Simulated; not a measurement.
# SrNbO3: from a guess to a relaxed structure

The task: take a trial cell of SrNbO3 to zero force and stress.

Program: an electronic-structure code. Level of theory: DFT PBE, scalar-relativistic, plane waves, PAW. These are calculated values, not measurements.

1 further run of the same task is left out (set aside as unsound or not needed).

### Step 1. The structure to begin with

It takes space group Pm-3m (No. 221, cubic). The conventional cell has a = 4.218 Å, b = 4.218 Å, c = 4.218 Å, α = 90.00°, β = 90.00°, γ = 90.00°. Around Sr (site symmetry m-3m) lie 6 O at 2.11 Å. Around Nb (site symmetry m-3m) lie 12 O at 2.98 Å. Around O (site symmetry 4/mmm) lie 2 Sr at 2.11 Å and 4 Nb at 2.98 Å.

As a file:

```cif
data_structure
_symmetry_space_group_name_H-M 'Pm-3m'
_symmetry_Int_Tables_number 221
_cell_length_a 4.2183
_cell_length_b 4.2183
_cell_length_c 4.2183
_cell_angle_alpha 90.000
_cell_angle_beta 90.000
_cell_angle_gamma 90.000
_cell_volume 75.06
loop_
_atom_site_label
_atom_site_type_symbol
_atom_site_symmetry_multiplicity
_atom_site_Wyckoff_symbol
_atom_site_fract_x
_atom_site_fract_y
_atom_site_fract_z
_atom_site_occupancy
Sr1 Sr 1 b 0.50000 0.50000 0.50000 1
Nb1 Nb 1 a 0.00000 0.00000 0.00000 1
O1 O 3 c 0.50000 0.50000 0.00000 1
```

Recipe of the guess: species swapped into a database cell of Ti3AlC (Pm-3m, No. 221), with O on the Ti sites, Nb on the Al sites and Sr on the C sites. Its size is a rough estimate.

### Step 2. Probe: one point on a coarse mesh

The input, input.yaml:

```yaml
crystal:
  lattice:
    - [4.21833658, 0.0, 0.0]
    - [0.0, 4.21833658, 0.0]
    - [0.0, 0.0, 4.21833658]
  atoms:
    - { symbol: Sr, position: [0.5, 0.5, 0.5] }
    - { symbol: Nb, position: [0.0, 0.0, 0.0] }
    - { symbol: O, position: [0.5, 0.5, 0.0] }
    - { symbol: O, position: [0.5, 0.0, 0.5] }
    - { symbol: O, position: [0.0, 0.5, 0.5] }
basis:
  ecutwfc: 420
kpoints:
  mp_grid: { grid: [4, 4, 4] }
hamiltonian:
  xc: pbe
scf:
  occupations: { method: gaussian, width: 0.1 }
  lower_state_search: "off"
output:
  forces: true
  stress: true
  eigenvalues: true
```

Launch:

```console
$ dft run input.yaml --threads 1 --pin off --max-ram 2560MiB --backend cpu --events-out ev --progress --plain --runs-dir out
```

The program printed, shortened:

```text
Warning: RAYON_NUM_THREADS=1 ignored (pool sized by the plan → 1); use --threads N
[...]
Pseudopotentials: kind: paw
Pseudopotential: Sr, paw, valence charge 10, recommended cutoff 420 eV (normal), Sr.paw
Pseudopotential: Nb, paw, valence charge 13, recommended cutoff 420 eV (normal), Nb.paw
Pseudopotential: O, paw, valence charge 6, recommended cutoff 420 eV (normal), O.paw
Functional definition: PBE
[...]
Crystal: 5 atoms, lattice volume = 75.063 Å³
Basis set: ecut = 420 eV, 1419 PW (Γ), exchange–correlation on 60×60×60 points (8 copies of the dense FFT grid, shifted against one another)
Bands: 26, of which v1, the nominal top of the filled ones, is band 21 counted from 1 (20 counted from 0)
Symmetry: 48 space group operations
[...]
SCF converged after 8 iterations
Free energy (F): -9791.015262 eV
[...]
E sigma→0 (E₀):  -9790.976688 eV
Entropy (-TS):   -0.077148 eV (-15.430 meV/atom)
Fermi energy:    9.168051 eV
[...]
--- Forces (eV/Å), atoms counted from 1 ---
  atom   1  Sr     0.00000000     0.00000000     0.00000000
  atom   2  Nb    -0.00000000     0.00000000     0.00000000
  atom   3  O      0.00000000     0.00000000     0.00000000
  atom   4  O      0.00000000    -0.00000000    -0.00000000
  atom   5  O      0.00000000    -0.00000000    -0.00000000
[...]
--- Stress (GPa, compression-positive) ---
        9.713024       0.000000      -0.000000
        0.000000       9.713024       0.000000
        0.000000       0.000000       9.713024
  P = ⅓ Tr σ = 9.7130 GPa (97.130 kbar)
--- Band table (eV; the first three rows and the last of 10) ---
[... band rows left out ...]
[...]
```

Run time: 2.5 s. Hardware: 1 thread of Intel Xeon at 2.70GHz, shared host; peak memory 0.34 GiB.

The probe gives pressure 9.7 GPa, largest force 0.00 eV/Å, gap on this mesh none (metal). A cheap, loose relaxation comes first.

### Step 3. Coarse relaxation

Changes to input.yaml since step 2:

```diff
@@ -24 +24,9 @@
   eigenvalues: true
+  populations: true
+magnetization:
+  spin_polarized: true
+relax:
+  adjacent_minimum: "off"
+  f_tol: 0.04
+  max_steps: 70
+  cell: { stress_tol: 0.4 }
```

Launch:

```console
$ dft run input.yaml --threads 1 --pin off --max-ram 2560MiB --backend cpu --events-out ev --progress --plain --runs-dir out
```

The program printed:

```text
Warning: RAYON_NUM_THREADS=1 ignored (pool sized by the plan → 1); use --threads N
band count auto-derived: 27 (N_el = 41.0; filled up to band 21; 26 by the electrons, moments and atoms)
Engine: dft, x86_64-unknown-linux-gnu
[... 5 set-up lines as earlier in the session ...]
  parameter kappa = 0.804
  parameter beta = 0.06672455060314922
  exchange = pbe_x(kappa = kappa, mu = beta*pi^2/3)
  correlation = pbe_c(beta = beta)
Crystal: 5 atoms, lattice volume = 75.063 Å³
Basis set: ecut = 420 eV, 1419 PW (Γ), exchange–correlation on 60×60×60 points (8 copies of the dense FFT grid, shifted against one another)
Bands: 27, of which v1, the nominal top of the filled ones, is band 21 counted from 1 (20 counted from 0)
[... 1 set-up line as earlier in the session ...]
Space group: Pm-3m (ITA 221), of the structure as read, at distance tolerance 4.2e-5 Å
k-points: 10 of 64
Non-local potential: Sr, projectors of the file, l = 0: 3, l = 1: 2, l = 2: 2
Non-local potential: Nb, projectors of the file, l = 0: 3, l = 1: 2, l = 2: 2, l = 3: 1
Non-local potential: O, projectors of the file, l = 0: 2, l = 1: 2, l = 2: 1
PAW form: soft (Blöchl's): semilocal exchange-correlation on the pseudo side does not see the compensation charge
PAW one-centre angular grid: Sr, 110 points (default); XC on 64 Gauss nodes
PAW one-centre angular grid: Nb, 590 points (default); XC on 64 Gauss nodes
PAW one-centre angular grid: O, 110 points (default); XC on 64 Gauss nodes
Initial density: superposition of atomic densities (chi_scale 0.1, normalization cell, long waves kept (reshape's long-wave potential 0.00 eV rms))
Initial wavefunctions: pseudopotential atomic-orbital guess
Functional: x = pbe(κ = 0.804, μ = 0.2195149727645171), c = pbe(β = 0.06672455060314922)
SCF iter   1: F=—  HF=-9796.956982 eV  |F-HF|=—  |Δ(HF+E_count)|=         —  Δρ=5.16e-2 (↑5.16e-2 ↓5.16e-2)  dr2=2.39e1  dr2_m=0.00e0  M=0.000 μB ∫|m|=0.000 μB  β_m=0.30  ethr=3.10e-3  ⟨swp⟩=8.3  Hψ=1460  notcnv=0
preconditioner: auto → Resta (q_TF=auto, 2.467 Å⁻¹)  ε∞=5.3  [insulator: Δε(μ)=0.113 eV  Ē_g=11.531 eV  σ=0.100 eV  W_gap=0.57  n_scr=18 (ndim 8)  ℏωp=23.9 eV  f_vac=0.000  D(μ)=5.99/eV (n_scr^D=80)  ε∞_Penn≈5.3]
spin=Collinear: Resta preconditioning applied to the charge; magnetization (m = ρ↑ − ρ↓) channel mixes plain (no charge-response kernel on spin).
SCF iter   2: F=—  HF=-9792.839388 eV  |F-HF|=—  |Δ(HF+E_count)|=    4.12e0  Δρ=3.44e-2 (↑3.44e-2 ↓3.44e-2)  dr2=7.17e0  dr2_m=0.00e0  M=0.000 μB ∫|m|=0.000 μB  β_m=0.43  ethr=3.10e-3  ⟨swp⟩=3.5  Hψ=601  notcnv=0  defer=5
preconditioner: auto → Kerker (q_TF=auto, 2.467 Å⁻¹)  [metal: Δε(μ)=0.037 eV  Ē_g=9.908 eV  σ=0.100 eV  W_gap=0.20  n_scr=18 (ndim 8)  ℏωp=23.9 eV  f_vac=0.000  D(μ)=7.25/eV (n_scr^D=80)]
spin=Collinear: Kerker preconditioning applied to the charge; magnetization (m = ρ↑ − ρ↓) channel mixes plain (no charge-response kernel on spin).
SCF iter   3: F=—  HF=-9791.823284 eV  |F-HF|=—  |Δ(HF+E_count)|=    1.02e0  Δρ=4.73e-2 (↑4.73e-2 ↓4.73e-2)  dr2=1.04e1  dr2_m=0.00e0  M=0.000 μB ∫|m|=0.000 μB  β_m=0.71  ethr=3.10e-3  ⟨swp⟩=2.7  Hψ=492  notcnv=0  defer=5
SCF iter   4: F=—  HF=-9793.727274 eV  |F-HF|=—  |Δ(HF+E_count)|=    1.90e0  Δρ=5.15e-2 (↑5.15e-2 ↓5.15e-2)  dr2=1.73e1  dr2_m=0.00e0  M=0.000 μB ∫|m|=0.000 μB  β_m=0.59  ethr=3.10e-3  ⟨swp⟩=3.0  Hψ=643  notcnv=0  defer=4
SCF iter   5: F=—  HF=-9791.458725 eV  |F-HF|=—  |Δ(HF+E_count)|=    2.27e0  Δρ=3.28e-2 (↑3.28e-2 ↓3.28e-2)  dr2=6.93e0  dr2_m=0.00e0  M=0.000 μB ∫|m|=0.000 μB  β_m=0.76  ethr=3.10e-3  ⟨swp⟩=2.9  Hψ=467  notcnv=0  defer=4
SCF iter   6: F=—  HF=-9791.595151 eV  |F-HF|=—  |Δ(HF+E_count)|=   1.36e-1  Δρ=3.48e-2 (↑3.48e-2 ↓3.48e-2)  dr2=6.67e0  dr2_m=0.00e0  M=0.000 μB ∫|m|=0.000 μB  β_m=0.82  ethr=3.10e-3  ⟨swp⟩=2.2  Hψ=420  notcnv=0  defer=6
SCF iter   7: F=—  HF=-9791.214252 eV  |F-HF|=—  |Δ(HF+E_count)|=   3.81e-1  Δρ=2.47e-2 (↑2.47e-2 ↓2.47e-2)  dr2=3.26e0  dr2_m=0.00e0  M=0.000 μB ∫|m|=0.000 μB  β_m=0.91  ethr=3.10e-3  ⟨swp⟩=1.1  Hψ=297  notcnv=0  defer=5
SCF iter   8: F=—  HF=-9784.557221 eV  |F-HF|=—  |Δ(HF+E_count)|=    6.66e0  Δρ=1.23e-1 (↑1.23e-1 ↓1.23e-1)  dr2=2.00e1  dr2_m=8.49e0  M=8.012 μB ∫|m|=8.012 μB  ethr=3.10e-3  ⟨swp⟩=1.2  Hψ=309  notcnv=0  defer=4
Mixer restart at iter 8: flushing history
SCF iter   9: F=—  HF=-9789.984476 eV  |F-HF|=—  |Δ(HF+E_count)|=         —  Δρ=4.73e-2 (↑4.68e-2 ↓4.73e-2)  dr2=5.68e0  dr2_m=8.77e-1  M=5.327 μB ∫|m|=5.355 μB  β_m=0.91  ethr=3.10e-3  ⟨swp⟩=4.0  Hψ=1397  notcnv=0  defer=7
SCF iter  10: F=—  HF=-9794.246032 eV  |F-HF|=—  |Δ(HF+E_count)|=    4.26e0  Δρ=1.18e-1 (↑8.69e-2 ↓1.18e-1)  dr2=2.78e1  dr2_m=3.30e0  M=1.000 μB ∫|m|=1.373 μB  β_m=0.36  ethr=3.10e-3  ⟨swp⟩=3.0  Hψ=1243  notcnv=0  defer=14  recentre
SCF iter  11: F=—  HF=-9790.584695 eV  |F-HF|=—  |Δ(HF+E_count)|=    3.66e0  Δρ=5.06e-2 (↑5.06e-2 ↓4.14e-2)  dr2=2.09e-1  dr2_m=1.42e0  M=3.081 μB ∫|m|=3.274 μB  β_m=0.81  ethr=3.10e-3  ⟨swp⟩=3.0  Hψ=1201  notcnv=0  defer=14
SCF iter  12: F=—  HF=-9791.464747 eV  |F-HF|=—  |Δ(HF+E_count)|=   8.80e-1  Δρ=2.22e-2 (↑1.61e-2 ↓2.22e-2)  dr2=4.20e-1  dr2_m=2.07e-1  M=2.500 μB ∫|m|=2.711 μB  β_m=0.92  ethr=5.11e-4  ⟨swp⟩=2.3  Hψ=967  notcnv=0  defer=14
SCF iter  13: F=—  HF=-9791.556461 eV  |F-HF|=—  |Δ(HF+E_count)|=   9.17e-2  Δρ=2.30e-2 (↑2.30e-2 ↓7.47e-3)  dr2=4.32e-1  dr2_m=1.49e-1  M=2.500 μB ∫|m|=2.808 μB  β_m=0.96  ethr=5.11e-4  ⟨swp⟩=2.0  Hψ=794  notcnv=0  defer=14
SCF iter  14: F=—  HF=-9791.592064 eV  |F-HF|=—  |Δ(HF+E_count)|=   3.56e-2  Δρ=2.21e-2 (↑2.21e-2 ↓3.19e-3)  dr2=5.90e-1  dr2_m=9.72e-2  M=2.500 μB ∫|m|=2.833 μB  β_m=0.98  ethr=5.11e-4  ⟨swp⟩=1.3  Hψ=575  notcnv=0  defer=14
SCF iter  15: F=—  HF=-9791.570623 eV  |F-HF|=—  |Δ(HF+E_count)|=   2.14e-2  Δρ=5.94e-3 (↑5.94e-3 ↓3.79e-3)  dr2=1.26e-1  dr2_m=4.42e-3  M=2.499 μB ∫|m|=2.844 μB  β_m=0.99  ethr=5.11e-4  ⟨swp⟩=1.9  Hψ=704  notcnv=0  defer=14
SCF iter  16: F=—  HF=-9791.561360 eV  |F-HF|=—  |Δ(HF+E_count)|=   9.26e-3  Δρ=4.08e-3 (↑3.01e-3 ↓4.08e-3)  dr2=8.41e-3  dr2_m=8.03e-3  M=2.489 μB ∫|m|=2.824 μB  β_m=0.99  ethr=3.07e-4  ⟨swp⟩=1.0  Hψ=619  notcnv=0  defer=14
SCF iter  17: F=—  HF=-9791.568078 eV  |F-HF|=—  |Δ(HF+E_count)|=   6.72e-3  Δρ=2.63e-3 (↑2.63e-3 ↓1.48e-3)  dr2=2.32e-3  dr2_m=2.81e-3  M=2.500 μB ∫|m|=2.814 μB  β_m=1.00  ethr=2.05e-5  ⟨swp⟩=1.9  Hψ=733  notcnv=0  defer=14
SCF iter  18: F=—  HF=-9791.568837 eV  |F-HF|=—  |Δ(HF+E_count)|=   7.59e-4  Δρ=8.77e-4 (↑6.28e-4 ↓8.77e-4)  dr2=2.75e-4  dr2_m=3.71e-4  M=2.500 μB ∫|m|=2.813 μB  β_m=0.87  ethr=5.66e-6  ⟨swp⟩=2.0  Hψ=875  notcnv=0  defer=14
SCF iter  19: F=—  HF=-9791.569150 eV  |F-HF|=—  |Δ(HF+E_count)|=   3.13e-4  Δρ=9.69e-5 (↑9.69e-5 ↓3.06e-5)  dr2=5.71e-6  dr2_m=2.64e-6  M=2.500 μB ∫|m|=2.818 μB  β_m=0.94  ethr=6.71e-7  ⟨swp⟩=2.0  Hψ=834  notcnv=0  defer=14
SCF iter  20: F=—  HF=-9791.569062 eV  |F-HF|=—  |Δ(HF+E_count)|=   8.77e-5  Δρ=1.57e-5 (↑1.57e-5 ↓5.27e-6)  dr2=8.87e-8  dr2_m=4.09e-8  M=2.500 μB ∫|m|=2.819 μB  β_m=0.97  ethr=2.44e-10  ⟨swp⟩=6.8  Hψ=2847  notcnv=0
iter 21 did not close the SCF: its close was put off for a magnetic moment that had not settled (scf_convergence_deferred on its scf_iter line)
SCF iter  21: F=-9791.569062 eV  HF=-9791.569062 eV  |F-HF|=6.71e-9  |Δ(HF+E_count)|=   7.92e-8  Δρ=5.29e-6 (↑5.29e-6 ↓2.16e-6)  dr2=2.23e-8  dr2_m=4.00e-9  M=2.500 μB ∫|m|=2.819 μB  β_m=0.98  ethr=2.16e-10  ⟨swp⟩=2.4  Hψ=1857  notcnv=0
SCF iter  22: F=-9791.569062 eV  HF=-9791.569062 eV  |F-HF|=7.67e-9  |Δ(HF+E_count)|=   9.66e-9  Δρ=2.85e-6 (↑2.85e-6 ↓9.67e-7)  dr2=1.04e-8  dr2_m=8.36e-10  M=2.500 μB ∫|m|=2.819 μB  ethr=5.43e-11  ⟨swp⟩=2.0  Hψ=1750  notcnv=0
SCF 1 converged in 22 iterations: F = -9791.569062 eV  dr2 = 1.04e-8
relax step   1: F+E_penalty+E_count = -9791.56906232 eV  Δ(F+E_penalty+E_count) = +0.000e0 eV  max|allowed force component| = 7.089e-29 eV/Å  Δτ_max = 0.0000 Å  P = +10.643 GPa  Ω = 75.063 Å³  (22 SCF iters, dr2 threshold 1.00e-7 eV, accepted)
[... 22 lines left out ...]
relax step   2: F+E_penalty+E_count = -9791.79736654 eV  Δ(F+E_penalty+E_count) = -2.283e-1 eV  max|allowed force component| = 7.665e-30 eV/Å  Δτ_max = 0.0000 Å  P = +0.138 GPa  Ω = 83.135 Å³  energy of the carried Pulay correction = -2.249e-2 eV  (11 SCF iters, dr2 threshold 5.00e-7 eV, accepted)
[... 13 lines left out ...]
relax step   3: F+E_penalty+E_count = -9791.83751225 eV  Δ(F+E_penalty+E_count) = -4.015e-2 eV  max|allowed force component| = 6.981e-30 eV/Å  Δτ_max = 0.0000 Å  P = +0.888 GPa  Ω = 83.135 Å³  stress off target by 8.88e-1 GPa  SCF on the basis re-selected at this cell (its energy is not comparable with the rows above)  (8 SCF iters)
[... 16 lines left out ...]
relax step   4: F+E_penalty+E_count = -9791.83803548 eV  Δ(F+E_penalty+E_count) = -5.232e-4 eV  max|allowed force component| = 3.563e-30 eV/Å  Δτ_max = 0.0000 Å  P = +0.207 GPa  Ω = 83.893 Å³  energy of the carried Pulay correction = -2.053e-3 eV  (7 SCF iters, dr2 threshold 5.00e-7 eV, accepted)
[... 10 lines left out ...]
relax step   5: F+E_penalty+E_count = -9791.83986699 eV  Δ(F+E_penalty+E_count) = -1.832e-3 eV  max|allowed force component| = 5.154e-30 eV/Å  Δτ_max = 0.0000 Å  P = +0.219 GPa  Ω = 83.893 Å³  stress off target by 2.19e-1 GPa  SCF on the basis re-selected at this cell (its energy is not comparable with the rows above)  (6 SCF iters)
basis re-selected at this cell: Δ(F+E_penalty+E_count) = -1.832e-3 eV, ΔP = +0.012 GPa vs the last step (what re-selecting the basis moved, of the pressure what is left beyond the Pulay correction that the steps carried, after the strain that the cell walked since its last selection, with what the two solves' SCF thresholds leave and, on support functions, any second-order correction that the steps lacked; it is no measure of the basis error at this ecutwfc). This SCF's stress stands 2.19e-1 GPa from its target on what of the cell is left free (relax.cell.stress_tol is 4.00e-1 GPa) and its largest allowed force component is 5.15e-30 eV/Å (relax.f_tol is 4.00e-2 eV/Å): within both
SCF converged after 6 iterations
Magnetization: 2.5000 μB (21.7500 up, 19.2500 down)
Absolute magnetization: 3.0825 μB (∫|ρ↑−ρ↓|, with the PAW one-centre terms)
Spin contamination: 0.1758 ħ² per cell (⟨S²⟩ above its minimum at these occupations)
Per-site moments (μB) at R_I (Å): [(0.06867010662904591, 0.9028922442336434), (1.9735828580663708, 1.2768824571566997), (0.013569451680198357, 0.9028922442336434), (0.01356945168019823, 0.9028922442336434), (0.013569451680198389, 0.9028922442336434)]
Free energy (F): -9791.839867 eV
Harris-Foulkes:  -9791.839867 eV  (|F-HF|=9.64e-11)
Internal energy: -9791.820312 eV  (E = F + TS)
E sigma→0 (E₀):  -9791.830090 eV
Entropy (-TS):   -0.019555 eV (-3.911 meV/atom)
Fermi energy:    7.220129 eV
--- Per-component energies (eV) ---
  E_band       = -279.919415
  E_kinetic    = 1152.644711
  E_local      = -2592.303607  (includes V_loc(G=0)·N_el)
  E_nonlocal   = 472.622089
  E_hartree    = 794.574727
  E_xc         = -564.568081
  E_vxc        = -649.683477  (∫ρ·V_xc dr)
  E_paw        = -6240.521590  (= ΣΔE_a)
  E_vpaw       = -252.355708  (= ΣTr[D̂ρ^β])
  E_aug_tail   = 0.006977  (compensation charges beyond the density's cutoff)
  E_ewald      = -2814.275538
  E_smearing   = -0.019555  (= −TS)
  E_closure    = -0.000000  (closes the sum)
  Σ components = -9791.839867   (vs F -9791.839867, Δ=0.00e0)
--- Forces (eV/Å), atoms counted from 1 ---
  atom   1  Sr     0.00000000    -0.00000000     0.00000000
  atom   2  Nb     0.00000000    -0.00000000     0.00000000
  atom   3  O     -0.00000000     0.00000000     0.00000000
  atom   4  O     -0.00000000    -0.00000000     0.00000000
  atom   5  O      0.00000000     0.00000000    -0.00000000
  max |Σ_I F_I| component: 8.41e-30 eV/Å
--- Stress (GPa, compression-positive) ---
        0.219302       0.000000      -0.000000
        0.000000       0.219302       0.000000
       -0.000000       0.000000       0.219302
  P = ⅓ Tr σ = 0.2193 GPa (2.193 kbar)
--- Band table (eV; the first three rows and the last of 20) ---
  k-point 0 ↑: bands = ["-49.6773", "-25.6992", "-25.6992", "-25.6992", "-23.4633", "-9.1406", "-9.1332", "-9.1332", "-6.2756", "-6.2756", "-6.2756", "5.4812", "5.4812", "5.4812", "5.8835", "5.8835", "5.8835", "6.2066", "6.2066", "6.9459", "6.9459", "6.9459", "7.1657", "7.1657", "7.1657", "7.5574", "15.4351"]
[... 3 lines left out ...]
--- Relaxed structure (3 steps of the walk, 3 accepted, 2 SCFs on fresh bases) ---
  F+E_penalty+E_count = -9791.83986699 eV   max|allowed force component| = 5.154e-30 eV/Å   (the final SCF, on the basis selected at the relaxed cell)
  cell:  # Å, volume = 83.8930 Å³
    - [4.377659365981302, 1.861732279574328e-33, 5.135813185032629e-34]
    - [1.861732279574328e-33, 4.377659365981302, -5.135813185032629e-34]
    - [5.135813185032629e-34, -5.135813185032629e-34, 4.377659365981302]
  atoms:
    - { symbol: Sr, position: [0.5, 0.5, 0.5] }
    - { symbol: Nb, position: [3.0924430145835646e-33, -7.061484049048928e-34, 4.869988999344081e-35] }
    - { symbol: O, position: [0.5, 0.5, 4.869988999344167e-35] }
    - { symbol: O, position: [0.5, 2.434994499671757e-35, 0.5] }
    - { symbol: O, position: [-2.0210454347277906e-33, 0.5, 0.5] }
--- Löwdin populations: 5 sites ---
  site symbol       q [e]    m [muB]
     0     Sr      8.1985     0.0704
     1     Nb     11.8445     2.3906
     2      O      6.8508     0.0030
     3      O      6.8508     0.0030
     4      O      6.8508     0.0030
  spilling = 0.009868 (of n_electrons = 41.000000)
```

Run time: 25 s. Hardware: 1 thread of Intel Xeon at 2.70GHz, shared host; peak memory 0.38 GiB.

Step by step:

| step | energy from step 1 (eV/cell) | largest force component (eV/Å) | pressure (GPa) | volume (Å³) |
| --- | --- | --- | --- | --- |
| 1 | 0.0000 | 0.0000 | 10.64 | 75.06 |
| 2 | -0.2283 | 0.0000 | 0.14 | 83.13 |
| 3 | -0.2684 | 0.0000 | 0.89 | 83.13 |
| 4 | -0.2690 | 0.0000 | 0.21 | 83.89 |
| 5 | -0.2708 | 0.0000 | 0.22 | 83.89 |

Step 1 is the start. Steps 3, 5 each repeat the geometry before them on a plane-wave basis chosen anew, so the energy can jump there without any move.

|  | before | after | change |
| --- | --- | --- | --- |
| a (Å) | 4.218 | 4.378 | +3.8 % |
| b (Å) | 4.218 | 4.378 | +3.8 % |
| c (Å) | 4.218 | 4.378 | +3.8 % |
| volume (Å³/atom) | 15.01 | 16.78 | +11.8 % |
| shortest distance (Å) | 2.109 | 2.189 | +3.8 % |
| space group (0.01 Å) | Pm-3m | Pm-3m | same |

Forces and stress were held to the start's 48 operations: a distortion of lower symmetry was not tested.

By site:

| atom | moment in the atom's sphere (μB) | Löwdin electrons |
| --- | --- | --- |
| Sr1 | 0.07 | 8.20 |
| Nb2 | 1.97 | 11.84 |
| O3 | 0.01 | 6.85 |
| O4 | 0.01 | 6.85 |
| O5 | 0.01 | 6.85 |

The Löwdin counts miss 0.40 of the 41 electrons, which the atomic orbitals do not span, so they are no charges.

[end of part 1 of 3]
